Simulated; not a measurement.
# MgSi: energies, forces and stress near the listed structure

A set of self-consistent runs on MgSi under random distortions, further strains and shifts, distortions that keep the symmetry, other functionals, to map its energy surface near the listed cell.

Method: DFT PBE, scalar-relativistic, plane waves, PAW.

## Step 1: Starting point

Symmetry: P4/mmm, No. 123, tetragonal system. Conventional cell: a = 2.908 Å, b = 2.908 Å, c = 4.103 Å, α = 90.00°, β = 90.00°, γ = 90.00°. Mg (site symmetry 4/mmm) is surrounded by 8 Si at 2.90 Å and 4 Mg at 2.91 Å. Around Si (site symmetry 4/mmm) lie 8 Mg at 2.90 Å and 4 Si at 2.91 Å.

Coordinates:

```
CELL_PARAMETERS angstrom
2.90839 0.00000 0.00000
0.00000 2.90839 0.00000
0.00000 0.00000 4.10343
ATOMIC_POSITIONS crystal
Mg 0.00000 0.00000 0.00000
Si 0.50000 0.50000 0.50000
```

The structure comes from the Materials Project (structure only).

## Step 2: Another functional, on a distorted cell: PBEsol

The change: strain xx, yy, zz, yz, xz, xy = +2.7, +2.7, +8.7, +0.0, +0.0, +0.0 %.

The input, input.yaml:

```yaml
crystal:
  lattice:
    - [2.9861935395, 0.0, 0.0]
    - [0.0, 2.9861935395, 0.0]
    - [0.0, 0.0, 4.4593992922]
  atoms:
    - { symbol: Mg, position: [0.0, 0.0, 0.0] }
    - { symbol: Si, position: [0.5, 0.5, 0.5] }
basis:
  ecutwfc: 420
kpoints:
  mp_grid: { grid: [14, 14, 10] }
hamiltonian:
  xc: pbesol
scf:
  occupations: { method: gaussian, width: 0.1 }
output:
  forces: true
  stress: true
  eigenvalues: true
  populations: true
```

The run is started by

```
> dft run input.yaml --threads 1 --pin off --max-ram 1331MiB --backend cpu --events-out ev --progress --plain --runs-dir out
```

The program printed:

```text
Warning: RAYON_NUM_THREADS=1 ignored (pool sized by the plan → 1); use --threads N
Engine: dft, x86_64-unknown-linux-gnu
Pseudopotentials: kind: paw
Pseudopotential: Mg, paw, valence charge 10, recommended cutoff 420 eV (normal), Mg.paw
Pseudopotential: Si, paw, valence charge 4, recommended cutoff 420 eV (normal), Si.paw
Functional definition: PBEsol
  exchange = pbesol_x
  correlation = pbesol_c
Crystal: 2 atoms, lattice volume = 39.766 Å³
Basis set: ecut = 420 eV, 755 PW (Γ), exchange–correlation on 40×40×60 points (8 copies of the dense FFT grid, shifted against one another)
Bands: 11, of which v1, the nominal top of the filled ones, is band 7 counted from 1 (6 counted from 0)
Symmetry: 16 space group operations
Space group: P4/mmm (ITA 123), of the structure as read, at distance tolerance 3.4e-5 Å
k-points: 216 of 1960
Non-local potential: Mg, projectors of the file, l = 0: 3, l = 1: 2, l = 2: 1
Non-local potential: Si, projectors of the file, l = 0: 2, l = 1: 2, l = 2: 2
PAW form: soft (Blöchl's): semilocal exchange-correlation on the pseudo side does not see the compensation charge
PAW frozen core: Mg, regenerated for the run's functional, and the local potential with it (the file was generated under x = pbe(κ = 0.804, μ = 0.2195149727645171), c = pbe(β = 0.06672455060314922))
PAW frozen core: Si, regenerated for the run's functional, and the local potential with it (the file was generated under x = pbe(κ = 0.804, μ = 0.2195149727645171), c = pbe(β = 0.06672455060314922))
PAW one-centre angular grid: Mg, 110 points (default); XC on 64 Gauss nodes
PAW one-centre angular grid: Si, 110 points (default); XC on 64 Gauss nodes
Initial density: superposition of atomic densities (neutral atoms: chi_scale 0, normalization atom), corrected by the library's trained network
Initial wavefunctions: pseudopotential atomic-orbital guess
Functional: x = pbesol(κ = 0.804, μ = 0.12345679012345678), c = pbesol(β = 0.046)
SCF iter   1: F=—  HF=-2533.216701 eV  |F-HF|=—  |Δ(HF+E_count)|=         —  Δρ=2.63e-3  dr2=5.36e-3  ethr=1.77e-3  ⟨swp⟩=5.1  Hψ=14740  notcnv=0
preconditioner: auto → none  [metal: Δε(μ)=0.025 eV  Ē_g=8.259 eV  σ=0.100 eV  W_gap=0.14  n_scr=6 (ndim 8)  ℏωp=14.4 eV  f_vac=0.000  D(μ)=1.03/eV (n_scr^D=6)  sad-step TF]
SCF iter   2: F=—  HF=-2533.215210 eV  |F-HF|=—  |Δ(HF+E_count)|=   1.49e-3  Δρ=1.70e-3  dr2=2.73e-3  ethr=3.83e-5  ⟨swp⟩=1.1  Hψ=4143  notcnv=0
SCF iter   3: F=—  HF=-2533.214665 eV  |F-HF|=—  |Δ(HF+E_count)|=   5.44e-4  Δρ=8.27e-4  dr2=7.92e-4  ethr=1.95e-5  ⟨swp⟩=2.0  Hψ=2948  notcnv=0
SCF iter   4: F=—  HF=-2533.214416 eV  |F-HF|=—  |Δ(HF+E_count)|=   2.49e-4  Δρ=2.30e-4  dr2=4.78e-5  ethr=5.66e-6  ⟨swp⟩=1.9  Hψ=2682  notcnv=0
SCF iter   5: F=—  HF=-2533.214496 eV  |F-HF|=—  |Δ(HF+E_count)|=   7.96e-5  Δρ=3.26e-5  dr2=1.24e-6  ethr=3.42e-7  ⟨swp⟩=2.0  Hψ=2859  notcnv=0
SCF iter   6: F=—  HF=-2533.214496 eV  |F-HF|=—  |Δ(HF+E_count)|=   3.49e-7  Δρ=1.16e-5  dr2=1.01e-7  ethr=7.14e-10  ⟨swp⟩=4.3  Hψ=9505  notcnv=0
SCF iter   7: F=-2533.214496 eV  HF=-2533.214496 eV  |F-HF|=1.37e-10  |Δ(HF+E_count)|=   3.51e-8  Δρ=7.76e-7  dr2=3.25e-10  ethr=7.14e-10  ⟨swp⟩=4.1  Hψ=7260  notcnv=0
the search or the solves at the SCF's close seem to have found levels that the self-consistency loop had missed (the run counts 1). By its estimate they hold under 1e-12 electrons; where the run keeps them, the occupations were computed again with them
SCF 1 converged in 7 iterations: F = -2533.214496 eV  dr2 = 3.25e-10
SCF converged after 7 iterations
Free energy (F): -2533.214496 eV
Harris-Foulkes:  -2533.214496 eV  (|F-HF|=1.37e-10)
Internal energy: -2533.209551 eV  (E = F + TS)
E sigma→0 (E₀):  -2533.212023 eV
Entropy (-TS):   -0.004944 eV (-2.472 meV/atom)
Fermi energy:    6.841278 eV
--- Per-component energies (eV) ---
  E_band       = -338.491370
  E_kinetic    = 112.188792
  E_local      = -1716.267739  (includes V_loc(G=0)·N_el)
  E_nonlocal   = 121.631623
  E_hartree    = 627.716663
  E_xc         = -82.118399
  E_vxc        = -82.343246  (∫ρ·V_xc dr)
  E_paw        = -779.672409  (= ΣΔE_a)
  E_vpaw       = -29.133916  (= ΣTr[D̂ρ^β])
  E_aug_tail   = 0.000005  (compensation charges beyond the density's cutoff)
  E_ewald      = -816.778512
  E_core_change = 0.090423  (= ΣΔE_core)
  E_smearing   = -0.004944  (= −TS)
  E_closure    = 0.000000  (closes the sum)
  Σ components = -2533.214496   (vs F -2533.214496, Δ=0.00e0)
--- Forces (eV/Å), atoms counted from 1 ---
  atom   1  Mg    -0.00000000    -0.00000000     0.00000000
  atom   2  Si     0.00000000     0.00000000     0.00000000
  max |Σ_I F_I| component: 9.24e-32 eV/Å
--- Stress (GPa, compression-positive) ---
       -5.860184       0.000000       0.000000
        0.000000      -5.860184       0.000000
        0.000000       0.000000     -11.017626
  P = ⅓ Tr σ = -7.5793 GPa (-75.793 kbar)
--- Band table (eV; the first three rows and the last of 216) ---
  k-point 0: bands = ["-69.0763", "-36.0090", "-36.0090", "-36.0044", "-3.5635", "3.9747", "5.2073", "11.1823", "11.1823", "12.6600", "14.8298"]
  k-point 1: bands = ["-69.0763", "-36.0090", "-36.0090", "-36.0044", "-3.5103", "3.1641", "6.1664", "11.2106", "11.2106", "12.7246", "14.8848"]
  k-point 2: bands = ["-69.0763", "-36.0090", "-36.0090", "-36.0045", "-3.3588", "2.1014", "7.6805", "11.2884", "11.2884", "12.9143", "15.0429"]
  k-point 215: bands = ["-69.0713", "-36.0404", "-36.0404", "-35.9978", "3.2287", "4.9270", "4.9270", "6.7000", "8.2606", "8.2606", "8.5626"]
--- Löwdin populations: 2 sites ---
  site symbol       q [e]
     0     Mg      8.8120
     1     Si      4.9450
  spilling = 0.017352 (of n_electrons = 14.000000)
```

It took 14 s on 1 thread of an x86-64 CPU, shared host; peak memory 0.37 GiB.

Site by site:

| atom | Löwdin electrons |
| --- | --- |
| Mg1 | 8.81 |
| Si2 | 4.95 |

The Löwdin counts miss 0.24 of the 14 electrons, which the atomic orbitals do not span, so they are no charges.

## Step 3: Random moves and strain, cell strained

The change: strain xx, yy, zz, yz, xz, xy = +1.2, +3.8, +7.0, -0.1, -0.7, +0.8 %; atoms moved by 0.10 Å root mean square, at most 0.10 Å.

The input, input.yaml:

```yaml
crystal:
  lattice:
    - [2.9422477062, 0.0239942505, -0.0209986047]
    - [0.0239942505, 3.0188257202, -0.0016287006]
    - [-0.0296267429, -0.0022979191, 4.3898872389]
  atoms:
    - { symbol: Mg, position: [-0.0244671114, -0.0061236545, -0.0165617665] }
    - { symbol: Si, position: [0.5244671114, 0.5061236545, 0.5165617665] }
basis:
  ecutwfc: 420
kpoints:
  mp_grid: { grid: [12, 12, 8] }
hamiltonian:
  xc: pbe
scf:
  occupations: { method: gaussian, width: 0.1 }
output:
  forces: true
  stress: true
  eigenvalues: true
```

The run is started by

```
> dft run input.yaml --threads 1 --pin off --max-ram 1331MiB --backend cpu --events-out ev --progress --plain --runs-dir out
```

The program printed:

```text
Warning: RAYON_NUM_THREADS=1 ignored (pool sized by the plan → 1); use --threads N
[... 4 set-up lines as earlier in the session ...]
Functional definition: PBE
  parameter kappa = 0.804
  parameter beta = 0.06672455060314922
  exchange = pbe_x(kappa = kappa, mu = beta*pi^2/3)
  correlation = pbe_c(beta = beta)
Crystal: 2 atoms, lattice volume = 38.987 Å³
Basis set: ecut = 420 eV, 749 PW (Γ), exchange–correlation on 40×48×60 points (8 copies of the dense FFT grid, shifted against one another)
Bands: 11, of which v1, the nominal top of the filled ones, is band 7 counted from 1 (6 counted from 0)
Symmetry: 1 space group operations
Space group: P1 (ITA 1), of the structure as read, at distance tolerance 3.4e-5 Å
k-points: 580 of 1152 (time reversal used)
[... 7 set-up lines as earlier in the session ...]
Functional: x = pbe(κ = 0.804, μ = 0.2195149727645171), c = pbe(β = 0.06672455060314922)
SCF iter   1: F=—  HF=-2559.256737 eV  |F-HF|=—  |Δ(HF+E_count)|=         —  Δρ=2.00e-3  dr2=1.37e-3  ethr=1.77e-3  ⟨swp⟩=5.1  Hψ=40135  notcnv=0
preconditioner: auto → none  [metal: Δε(μ)=0.005 eV  Ē_g=8.392 eV  σ=0.100 eV  W_gap=0.03  n_scr=6 (ndim 8)  ℏωp=14.6 eV  f_vac=0.000  D(μ)=0.85/eV (n_scr^D=2)  sad-step TF]
SCF iter   2: F=—  HF=-2559.256428 eV  |F-HF|=—  |Δ(HF+E_count)|=   3.09e-4  Δρ=1.35e-3  dr2=7.31e-4  ethr=9.79e-6  ⟨swp⟩=1.9  Hψ=11659  notcnv=0
SCF iter   3: F=—  HF=-2559.256429 eV  |F-HF|=—  |Δ(HF+E_count)|=   1.47e-6  Δρ=6.01e-4  dr2=3.93e-4  ethr=5.22e-6  ⟨swp⟩=2.0  Hψ=8061  notcnv=0
SCF iter   4: F=—  HF=-2559.256319 eV  |F-HF|=—  |Δ(HF+E_count)|=   1.10e-4  Δρ=2.29e-4  dr2=3.69e-5  ethr=2.81e-6  ⟨swp⟩=1.5  Hψ=6958  notcnv=0
SCF iter   5: F=—  HF=-2559.256259 eV  |F-HF|=—  |Δ(HF+E_count)|=   6.04e-5  Δρ=6.88e-5  dr2=2.99e-6  ethr=2.63e-7  ⟨swp⟩=2.0  Hψ=7288  notcnv=0
SCF iter   6: F=—  HF=-2559.256258 eV  |F-HF|=—  |Δ(HF+E_count)|=   7.16e-7  Δρ=1.39e-5  dr2=1.66e-7  ethr=2.13e-8  ⟨swp⟩=2.0  Hψ=8049  notcnv=0
SCF iter   7: F=-2559.256258 eV  HF=-2559.256258 eV  |F-HF|=2.82e-8  |Δ(HF+E_count)|=   4.04e-8  Δρ=7.03e-6  dr2=4.03e-8  ethr=7.14e-10  ⟨swp⟩=5.0  Hψ=24710  notcnv=0
SCF 1 converged in 7 iterations: F = -2559.256258 eV  dr2 = 4.03e-8
SCF converged after 7 iterations
Free energy (F): -2559.256258 eV
Harris-Foulkes:  -2559.256258 eV  (|F-HF|=2.82e-8)
Internal energy: -2559.252046 eV  (E = F + TS)
E sigma→0 (E₀):  -2559.254152 eV
Entropy (-TS):   -0.004212 eV (-2.106 meV/atom)
Fermi energy:    7.048892 eV
--- Per-component energies (eV) ---
  E_band       = -337.228855
  E_kinetic    = 112.833829
  E_local      = -1709.787717  (includes V_loc(G=0)·N_el)
  E_nonlocal   = 120.953586
  E_hartree    = 625.960973
  E_xc         = -83.180201
  E_vxc        = -82.802173  (∫ρ·V_xc dr)
  E_paw        = -804.708817  (= ΣΔE_a)
  E_vpaw       = -30.346616  (= ΣTr[D̂ρ^β])
  E_aug_tail   = 0.000003  (compensation charges beyond the density's cutoff)
  E_ewald      = -821.323704
  E_smearing   = -0.004212  (= −TS)
  E_closure    = 0.000000  (closes the sum)
  Σ components = -2559.256258   (vs F -2559.256258, Δ=0.00e0)
--- Forces (eV/Å), atoms counted from 1 ---
  atom   1  Mg     0.15561826     0.02587538     0.29955673
  atom   2  Si    -0.15561061    -0.02587337    -0.29954454
  max |Σ_I F_I| component: 1.22e-5 eV/Å
--- Stress (GPa, compression-positive) ---
       -1.812836      -0.164257       0.703553
       -0.164257      -4.123493       0.136427
        0.703554       0.136427      -9.583785
  P = ⅓ Tr σ = -5.1734 GPa (-51.734 kbar)
--- Band table (eV; the first three rows and the last of 580) ---
  k-point 0: bands = ["-69.2081", "-35.9544", "-35.9514", "-35.9470", "-3.4292", "4.2805", "5.6187", "11.0194", "11.7643", "12.7846", "15.1092"]
  k-point 1: bands = ["-69.2081", "-35.9544", "-35.9514", "-35.9471", "-3.3429", "3.1829", "6.9532", "11.0666", "11.8114", "12.8848", "15.1953"]
  k-point 2: bands = ["-69.2081", "-35.9544", "-35.9514", "-35.9472", "-3.1052", "1.8795", "8.9810", "11.1897", "11.9336", "13.1736", "15.4295"]
  k-point 579: bands = ["-69.2030", "-35.9889", "-35.9806", "-35.9405", "3.4422", "4.9740", "5.2451", "6.8358", "8.4159", "8.6461", "8.8493"]
```

It took 38 s on 1 thread of an x86-64 CPU, shared host; peak memory 0.59 GiB.

## Step 4: A distortion that keeps the symmetry

What differs from the listed cell: strain xx, yy, zz, yz, xz, xy = -1.4, -1.4, -7.4, +0.0, +0.0, +0.0 %.

The input, input.yaml:

```yaml
crystal:
  lattice:
    - [2.8675310643, 0.0, 0.0]
    - [0.0, 2.8675310643, 0.0]
    - [0.0, 0.0, 3.7995682306]
  atoms:
    - { symbol: Mg, position: [0.0, 0.0, 0.0] }
    - { symbol: Si, position: [0.5, 0.5, 0.5] }
basis:
  ecutwfc: 420
kpoints:
  mp_grid: { grid: [14, 14, 10] }
hamiltonian:
  xc: pbe
scf:
  occupations: { method: gaussian, width: 0.1 }
output:
  forces: true
  stress: true
  eigenvalues: true
```

The run is started by

```
> dft run input.yaml --threads 1 --pin off --max-ram 1331MiB --backend cpu --events-out ev --progress --plain --runs-dir out
```

The program printed:

```text
Warning: RAYON_NUM_THREADS=1 ignored (pool sized by the plan → 1); use --threads N
[... 9 set-up lines as earlier in the session ...]
Crystal: 2 atoms, lattice volume = 31.243 Å³
Basis set: ecut = 420 eV, 617 PW (Γ), exchange–correlation on 40×40×54 points (8 copies of the dense FFT grid, shifted against one another)
Bands: 11, of which v1, the nominal top of the filled ones, is band 7 counted from 1 (6 counted from 0)
[... 1 set-up line as earlier in the session ...]
Space group: P4/mmm (ITA 123), of the structure as read, at distance tolerance 3.1e-5 Å
k-points: 216 of 1960
[... 8 set-up lines as earlier in the session ...]
SCF iter   1: F=—  HF=-2559.315093 eV  |F-HF|=—  |Δ(HF+E_count)|=         —  Δρ=2.57e-3  dr2=1.70e-3  ethr=1.77e-3  ⟨swp⟩=5.0  Hψ=14875  notcnv=0
preconditioner: auto → none  [metal: Δε(μ)=0.012 eV  Ē_g=9.594 eV  σ=0.100 eV  W_gap=0.07  n_scr=6 (ndim 8)  ℏωp=16.3 eV  f_vac=0.000  D(μ)=0.79/eV (n_scr^D=2)  sad-step TF]
SCF iter   2: F=—  HF=-2559.315009 eV  |F-HF|=—  |Δ(HF+E_count)|=   8.38e-5  Δρ=1.66e-3  dr2=7.57e-4  ethr=1.21e-5  ⟨swp⟩=1.6  Hψ=4353  notcnv=0
SCF iter   3: F=—  HF=-2559.315014 eV  |F-HF|=—  |Δ(HF+E_count)|=   5.74e-6  Δρ=4.03e-4  dr2=5.23e-5  ethr=5.41e-6  ⟨swp⟩=2.1  Hψ=2859  notcnv=0
SCF iter   4: F=—  HF=-2559.314995 eV  |F-HF|=—  |Δ(HF+E_count)|=   1.99e-5  Δρ=1.16e-4  dr2=4.16e-6  ethr=3.73e-7  ⟨swp⟩=2.9  Hψ=3885  notcnv=0
SCF iter   5: F=—  HF=-2559.314993 eV  |F-HF|=—  |Δ(HF+E_count)|=   1.28e-6  Δρ=2.85e-5  dr2=6.57e-7  ethr=2.97e-8  ⟨swp⟩=2.1  Hψ=3594  notcnv=0
SCF iter   6: F=-2559.314993 eV  HF=-2559.314993 eV  |F-HF|=2.30e-8  |Δ(HF+E_count)|=   2.20e-7  Δρ=9.94e-6  dr2=3.09e-8  ethr=7.14e-10  ⟨swp⟩=3.5  Hψ=8692  notcnv=0
SCF 1 converged in 6 iterations: F = -2559.314993 eV  dr2 = 3.09e-8
SCF converged after 6 iterations
Free energy (F): -2559.314993 eV
Harris-Foulkes:  -2559.314993 eV  (|F-HF|=2.30e-8)
Internal energy: -2559.311145 eV  (E = F + TS)
E sigma→0 (E₀):  -2559.313069 eV
Entropy (-TS):   -0.003848 eV (-1.924 meV/atom)
Fermi energy:    9.531330 eV
--- Per-component energies (eV) ---
  E_band       = -303.654286
  E_kinetic    = 118.148321
  E_local      = -1604.971290  (includes V_loc(G=0)·N_el)
  E_nonlocal   = 121.516051
  E_hartree    = 588.494687
  E_xc         = -85.766751
  E_vxc        = -86.260171  (∫ρ·V_xc dr)
  E_paw        = -804.324213  (= ΣΔE_a)
  E_vpaw       = -29.077474  (= ΣTr[D̂ρ^β])
  E_aug_tail   = 0.000005  (compensation charges beyond the density's cutoff)
  E_ewald      = -892.407954
  E_smearing   = -0.003848  (= −TS)
  E_closure    = -0.000000  (closes the sum)
  Σ components = -2559.314993   (vs F -2559.314993, Δ=0.00e0)
--- Forces (eV/Å), atoms counted from 1 ---
  atom   1  Mg     0.00000000     0.00000000     0.00000000
  atom   2  Si    -0.00000000     0.00000000     0.00000000
  max |Σ_I F_I| component: 4.93e-32 eV/Å
--- Stress (GPa, compression-positive) ---
        8.226836       0.000000       0.000000
        0.000000       8.226836       0.000000
        0.000000       0.000000      11.517383
  P = ⅓ Tr σ = 9.3237 GPa (93.237 kbar)
--- Band table (eV; the first three rows and the last of 216) ---
  k-point 0: bands = ["-66.4213", "-33.1661", "-33.1557", "-33.1557", "-2.3314", "7.1474", "9.4221", "13.7524", "13.7524", "14.5531", "18.1642"]
  k-point 1: bands = ["-66.4213", "-33.1663", "-33.1557", "-33.1557", "-2.2452", "6.1783", "10.5737", "13.8032", "13.8032", "14.6463", "18.2509"]
  k-point 2: bands = ["-66.4213", "-33.1671", "-33.1557", "-33.1557", "-1.9949", "4.7411", "12.5627", "13.9459", "13.9459", "14.9215", "18.5027"]
  k-point 215: bands = ["-66.4123", "-33.2054", "-33.2054", "-33.1565", "6.3562", "6.9750", "6.9750", "8.4991", "10.5890", "10.6300", "10.6300"]
```

Run time: 8.7 s. Hardware: 1 thread of an x86-64 CPU, shared host; peak memory 0.36 GiB.

## Step 5: A change within the space group

Against the listed cell: strain xx, yy, zz, yz, xz, xy = +3.8, +3.8, +2.3, +0.0, +0.0, +0.0 %.

Edit input.yaml of step 4 so:

```diff
@@ -2,5 +2,5 @@
   lattice:
-    - [2.8675310643, 0.0, 0.0]
-    - [0.0, 2.8675310643, 0.0]
-    - [0.0, 0.0, 3.7995682306]
+    - [3.0177496144, 0.0, 0.0]
+    - [0.0, 3.0177496144, 0.0]
+    - [0.0, 0.0, 4.1961644502]
   atoms:
```

The run is started by

```
> dft run input.yaml --threads 1 --pin off --max-ram 1331MiB --backend cpu --events-out ev --progress --plain --runs-dir out
```

The program printed:

```text
Warning: RAYON_NUM_THREADS=1 ignored (pool sized by the plan → 1); use --threads N
[... 9 set-up lines as earlier in the session ...]
Crystal: 2 atoms, lattice volume = 38.214 Å³
Basis set: ecut = 420 eV, 727 PW (Γ), exchange–correlation on 48×48×60 points (8 copies of the dense FFT grid, shifted against one another)
Bands: 11, of which v1, the nominal top of the filled ones, is band 7 counted from 1 (6 counted from 0)
[... 2 set-up lines as earlier in the session ...]
k-points: 216 of 1960
[... 8 set-up lines as earlier in the session ...]
SCF iter   1: F=—  HF=-2559.352135 eV  |F-HF|=—  |Δ(HF+E_count)|=         —  Δρ=2.35e-3  dr2=2.64e-3  ethr=1.77e-3  ⟨swp⟩=5.1  Hψ=14833  notcnv=0
preconditioner: auto → none  [metal: Δε(μ)=0.019 eV  Ē_g=8.491 eV  σ=0.100 eV  W_gap=0.11  n_scr=6 (ndim 8)  ℏωp=14.7 eV  f_vac=0.000  D(μ)=0.77/eV (n_scr^D=2)  sad-step TF]
SCF iter   2: F=—  HF=-2559.351575 eV  |F-HF|=—  |Δ(HF+E_count)|=   5.60e-4  Δρ=1.61e-3  dr2=1.43e-3  ethr=1.88e-5  ⟨swp⟩=1.6  Hψ=4292  notcnv=0
SCF iter   3: F=—  HF=-2559.351336 eV  |F-HF|=—  |Δ(HF+E_count)|=   2.39e-4  Δρ=5.15e-4  dr2=2.11e-4  ethr=1.02e-5  ⟨swp⟩=2.0  Hψ=2981  notcnv=0
SCF iter   4: F=—  HF=-2559.351275 eV  |F-HF|=—  |Δ(HF+E_count)|=   6.18e-5  Δρ=2.22e-4  dr2=3.28e-5  ethr=1.50e-6  ⟨swp⟩=1.5  Hψ=2586  notcnv=0
SCF iter   5: F=—  HF=-2559.351244 eV  |F-HF|=—  |Δ(HF+E_count)|=   3.04e-5  Δρ=3.84e-5  dr2=1.03e-6  ethr=2.35e-7  ⟨swp⟩=2.0  Hψ=2972  notcnv=0
SCF iter   6: F=—  HF=-2559.351244 eV  |F-HF|=—  |Δ(HF+E_count)|=   2.13e-7  Δρ=2.35e-5  dr2=4.31e-7  ethr=7.36e-9  ⟨swp⟩=2.0  Hψ=2832  notcnv=0
SCF iter   7: F=-2559.351244 eV  HF=-2559.351244 eV  |F-HF|=3.98e-10  |Δ(HF+E_count)|=   1.55e-7  Δρ=1.49e-6  dr2=5.25e-10  ethr=7.14e-10  ⟨swp⟩=3.4  Hψ=8670  notcnv=0
SCF 1 converged in 7 iterations: F = -2559.351244 eV  dr2 = 5.25e-10
SCF converged after 7 iterations
Free energy (F): -2559.351244 eV
Harris-Foulkes:  -2559.351244 eV  (|F-HF|=3.98e-10)
Internal energy: -2559.347424 eV  (E = F + TS)
E sigma→0 (E₀):  -2559.349334 eV
Entropy (-TS):   -0.003820 eV (-1.910 meV/atom)
Fermi energy:    7.288097 eV
--- Per-component energies (eV) ---
  E_band       = -334.211910
  E_kinetic    = 113.125890
  E_local      = -1691.605306  (includes V_loc(G=0)·N_el)
  E_nonlocal   = 120.956649
  E_hartree    = 618.332679
  E_xc         = -83.346848
  E_vxc        = -83.022906  (∫ρ·V_xc dr)
  E_paw        = -804.715035  (= ΣΔE_a)
  E_vpaw       = -30.332090  (= ΣTr[D̂ρ^β])
  E_aug_tail   = 0.000006  (compensation charges beyond the density's cutoff)
  E_ewald      = -832.095456
  E_smearing   = -0.003820  (= −TS)
  E_closure    = 0.000000  (closes the sum)
  Σ components = -2559.351244   (vs F -2559.351244, Δ=0.00e0)
--- Forces (eV/Å), atoms counted from 1 ---
  atom   1  Mg    -0.00000000     0.00000000     0.00000000
  atom   2  Si    -0.00000000     0.00000000     0.00000000
  max |Σ_I F_I| component: 7.58e-31 eV/Å
--- Stress (GPa, compression-positive) ---
       -3.722968       0.000000       0.000000
        0.000000      -3.722968       0.000000
        0.000000       0.000000      -7.288391
  P = ⅓ Tr σ = -4.9114 GPa (-49.114 kbar)
--- Band table (eV; the first three rows and the last of 216) ---
  k-point 0: bands = ["-68.9478", "-35.6943", "-35.6943", "-35.6882", "-3.2980", "4.8549", "6.5120", "11.1717", "11.1717", "12.6713", "14.7857"]
  k-point 1: bands = ["-68.9478", "-35.6943", "-35.6943", "-35.6883", "-3.2332", "4.0041", "7.5242", "11.2094", "11.2094", "12.7472", "14.8515"]
  k-point 2: bands = ["-68.9478", "-35.6942", "-35.6942", "-35.6884", "-3.0468", "2.8116", "9.2060", "11.3140", "11.3140", "12.9712", "15.0413"]
  k-point 215: bands = ["-68.9435", "-35.7220", "-35.7220", "-35.6827", "3.5170", "5.2469", "5.2469", "6.7785", "8.5497", "8.5497", "8.8342"]
```

Run time: 11 s. Hardware: 1 thread of an x86-64 CPU, shared host; peak memory 0.38 GiB.

(Part 1 of 2 ends here.)
